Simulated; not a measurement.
# H₉InOSi₂: reading failed and doubtful runs

3 inputs were typed for H₉InOSi₂. Each is run as it stands; the log then has to tell whether the result can be used.

Method: the settings change from run to run; program: unnamed code, Gaussian basis.

## (1) The relaxed structure

The structure was relaxed beforehand with PBE0-D4 in a triple-zeta def2 set. In takes a core potential in def2 sets; no spin-orbit term is included.

SMILES `[SiH3][O+]([SiH3])[InH3-]`, 13 atoms, charge 0, spin multiplicity 1.

Atoms are counted from 1 here; the program's logs count them from 0.

Bond lengths: Si1–O2 1.669 Å, Si1–H5 1.481 Å, Si1–H6 1.485 Å, Si1–H7 1.479 Å, O2–Si3 1.670 Å, O2–In4 2.486 Å, Si3–H8 1.480 Å, Si3–H9 1.485 Å, Si3–H10 1.479 Å, In4–H11 1.732 Å, In4–H12 1.732 Å, In4–H13 1.726 Å. Angles: O2–Si1–H5 109.4°, O2–Si1–H6 107.8°, O2–Si1–H7 107.4°, H5–Si1–H6 110.1°, H5–Si1–H7 111.1°, H6–Si1–H7 110.9°, Si1–O2–Si3 132.7°, Si1–O2–In4 113.3°, Si3–O2–In4 113.3°, O2–Si3–H8 109.4°, O2–Si3–H9 107.6°, O2–Si3–H10 107.7°, H8–Si3–H9 110.1°, H8–Si3–H10 111.2°, H9–Si3–H10 110.9°, O2–In4–H11 91.3°, O2–In4–H12 90.8°, O2–In4–H13 97.3° and more.

## (2) Try 1

Input file in.yaml:

```yaml
crystal:
  periodic: [false, false, false]
  atoms:
    - {symbol: Si, position_ang: [-0.523353, 1.426629, -0.963151]}
    - {symbol: O, position_ang: [0.050810, 0.277864, 0.103058]}
    - {symbol: Si, position_ang: [0.303114, 0.289720, 1.753459]}
    - {symbol: In, position_ang: [0.272439, -1.981576, -0.909791]}
    - {symbol: H, position_ang: [-1.988889, 1.273698, -1.109729]}
    - {symbol: H, position_ang: [-0.204112, 2.764349, -0.404115]}
    - {symbol: H, position_ang: [0.165515, 1.215243, -2.254250]}
    - {symbol: H, position_ang: [-0.866249, -0.311064, 2.433857]}
    - {symbol: H, position_ang: [0.465225, 1.705215, 2.172042]}
    - {symbol: H, position_ang: [1.533653, -0.483866, 2.024430]}
    - {symbol: H, position_ang: [-1.027461, -1.661311, -2.008106]}
    - {symbol: H, position_ang: [-0.067944, -2.725264, 0.616918]}
    - {symbol: H, position_ang: [1.907652, -1.824435, -1.439820]}
basis:
  gaussian: {orbitals: def2-TZVP}
hamiltonian: {xc: {name: HF}}
correlation: {method: mp2, frozen_orbitals: {Si: 0}}
```

Run with:

```console
> dft run in.yaml --threads 4 --pin off --events-out ev --progress --plain --max-ram 10444MiB
```

Log:

```text
Functional definition: HF
  name "HF"
  cite "Fock, Z. Phys. 61, 126 (1930) doi:10.1007/BF01340294"
  parent pbe
  exchange = exact_x
  correlation = 0
Error: "frozen_orbitals" has no count for O
```

Wall time 0.05 s (4 threads of AMD EPYC 7R13, shared host).

What is wrong: Refused before any calculation. Frozen orbitals are typed for one element alone, and the program wants a count for each. Cure: leave frozen_orbitals out, or give every element a count that its core really has.

## (3) Try 2

Input file in.yaml:

```yaml
crystal:
  periodic: [false, false, false]
  atoms:
    - {symbol: Si, position_ang: [-0.523353, 1.426629, -0.963151]}
    - {symbol: O, position_ang: [0.050810, 0.277864, 0.103058]}
    - {symbol: Si, position_ang: [0.303114, 0.289720, 1.753459]}
    - {symbol: In, position_ang: [0.272439, -1.981576, -0.909791]}
    - {symbol: H, position_ang: [-1.988889, 1.273698, -1.109729]}
    - {symbol: H, position_ang: [-0.204112, 2.764349, -0.404115]}
    - {symbol: H, position_ang: [0.165515, 1.215243, -2.254250]}
    - {symbol: H, position_ang: [-0.866249, -0.311064, 2.433857]}
    - {symbol: H, position_ang: [0.465225, 1.705215, 2.172042]}
    - {symbol: H, position_ang: [1.533653, -0.483866, 2.024430]}
    - {symbol: H, position_ang: [-1.027461, -1.661311, -2.008106]}
    - {symbol: H, position_ang: [-0.067944, -2.725264, 0.616918]}
    - {symbol: H, position_ang: [1.907652, -1.824435, -1.439820]}
basis:
  gaussian: {orbitals: def2-SVPD}
magnetization: {spin_polarized: true, initial_magnetization: 3}
hamiltonian: {xc: {name: PBE0}}
accuracy: high
```

Same command.

Log:

```text
Error: a molecule whose nuclei and cores have a total charge of 66 cannot have a net charge of 0 together with 3 unpaired electrons
```

Run time: 0.05 s. Hardware: 4 threads of AMD EPYC 7R13, shared host.

**Diagnosis.** Refused before any calculation. The number of unpaired electrons doesn't fit the electron count. Fix: make charge and initial_magnetization agree: an even electron count takes an even number of unpaired electrons.

## (4) Try 3

Input file in.yaml:

```yaml
crystal:
  periodic: [false, false, false]
  atoms:
    - {symbol: Si, position_ang: [-0.472604, 1.408155, -1.142888]}
    - {symbol: O, position_ang: [-0.067195, 0.273925, -0.084359]}
    - {symbol: Si, position_ang: [0.227069, 0.450748, 1.708887]}
    - {symbol: In, position_ang: [0.202997, -1.918763, -0.813400]}
    - {symbol: H, position_ang: [-2.049085, 1.350940, -0.968908]}
    - {symbol: H, position_ang: [-0.174246, 2.958031, -0.621977]}
    - {symbol: H, position_ang: [0.309867, 1.232831, -2.152173]}
    - {symbol: H, position_ang: [-0.936145, -0.173211, 2.371202]}
    - {symbol: H, position_ang: [0.425893, 1.693106, 2.165753]}
    - {symbol: H, position_ang: [1.511321, -0.403869, 1.926095]}
    - {symbol: H, position_ang: [-1.093750, -1.478648, -2.139292]}
    - {symbol: H, position_ang: [-0.080461, -2.852823, 0.419886]}
    - {symbol: H, position_ang: [2.177358, -2.106051, -1.492820]}
basis:
  gaussian: {orbitals: def2-TZVPP}
total_charge: 1
magnetization: {spin_polarized: true, initial_magnetization: 1}
hamiltonian: {xc: {name: r2SCAN}}
relax: {f_tol: 0.001, max_steps: 1}
output: {forces: true}
```

Same command.

Log:

```text
Functional definition: r2SCAN
  name "r2SCAN"
  cite "Furness, Kaplan, Ning, Perdew & Sun, J. Phys. Chem. Lett. 11, 8208 (2020) doi:10.1021/acs.jpclett.0c02405"
  cite "Furness, Kaplan, Ning, Perdew & Sun, J. Phys. Chem. Lett. 11, 9248 (2020) doi:10.1021/acs.jpclett.0c03077"
  parent r2scan
  parameter k0 = 0.174
  parameter k1 = 0.065
  parameter a1 = 4.9479
  exchange = r2scan_x(k0 = k0, k1 = k1, a1 = a1)
  correlation = r2scan_c
1646 factors; their error is unknown
mean field evaluation 1: about -23099.3652 eV, gradient 6.2e1 eV
mean field evaluation 2: about -22951.0512 eV, gradient 1.5e2 eV
mean field evaluation 4: about -23108.7889 eV, gradient 1.8e1 eV
mean field evaluation 8: about -23113.3877 eV, gradient 1.8e0 eV
mean field evaluation 16: about -23113.3819 eV, gradient 4.3e-2 eV
mean field evaluation 32: about -23113.3819 eV, gradient 4.0e-6 eV
mean field -23113.38192574 eV, -849.4011189581 hartree, gradient 4.1e-6 eV, S^2 0.778018; 7 other end points of the search recorded, 0 dependent functions left out
the calculation of the forces begins
reference -23113.38194599 eV, -849.4011197020 hartree; 33, 32 occupied and 258, 259 virtual orbitals, 1646 factors
relax step   1: F+E_penalty+E_count = -23113.38192574 eV  Δ(F+E_penalty+E_count) = +0.000e0 eV  max|allowed force component| = 5.313e0 eV/Å  Δτ_max = 0.0000 Å  (134 SCF iters, accepted)
Error: geometry relaxation did not converge after 1 steps: max|allowed force component| = 5.31e0 eV/Å (threshold 1.0e-3). Raise `relax.max_steps` over both its present limit and 1, loosen `relax.f_tol`, or start from a geometry closer to equilibrium. Where this run's directory can be resumed (`checkpoint.write`), a resume goes on for up to `relax.max_steps` more
```

It took 26 s on 4 threads of AMD EPYC 7R13, shared host; peak memory 1.3 GiB.

**Diagnosis.** The run did not converge. The relaxation is allowed too few steps for its threshold. The start was also shaken off the relaxed geometry, so there is far to go. It also asks for charge 1 and multiplicity 2, another species or state than the molecule above. Its coordinates are also moved off the relaxed structure. Fix: raise relax.max_steps, and set charge and spin to those of the species named.

## (5) How the tries ended

```csv
try,level,ended,cause,time
1,MP2/def2-TZVP,refused,"frozen orbitals are typed for one element alone, and the program wants a count for each",0.05 s
2,PBE0/def2-SVPD,refused,the number of unpaired electrons doesn't fit the electron count,0.05 s
3,r2SCAN/def2-TZVPP,not converged,the relaxation is allowed too few steps for its threshold,26 s
```

2 refused, 1 not converged. A refusal costs next to no computing time.
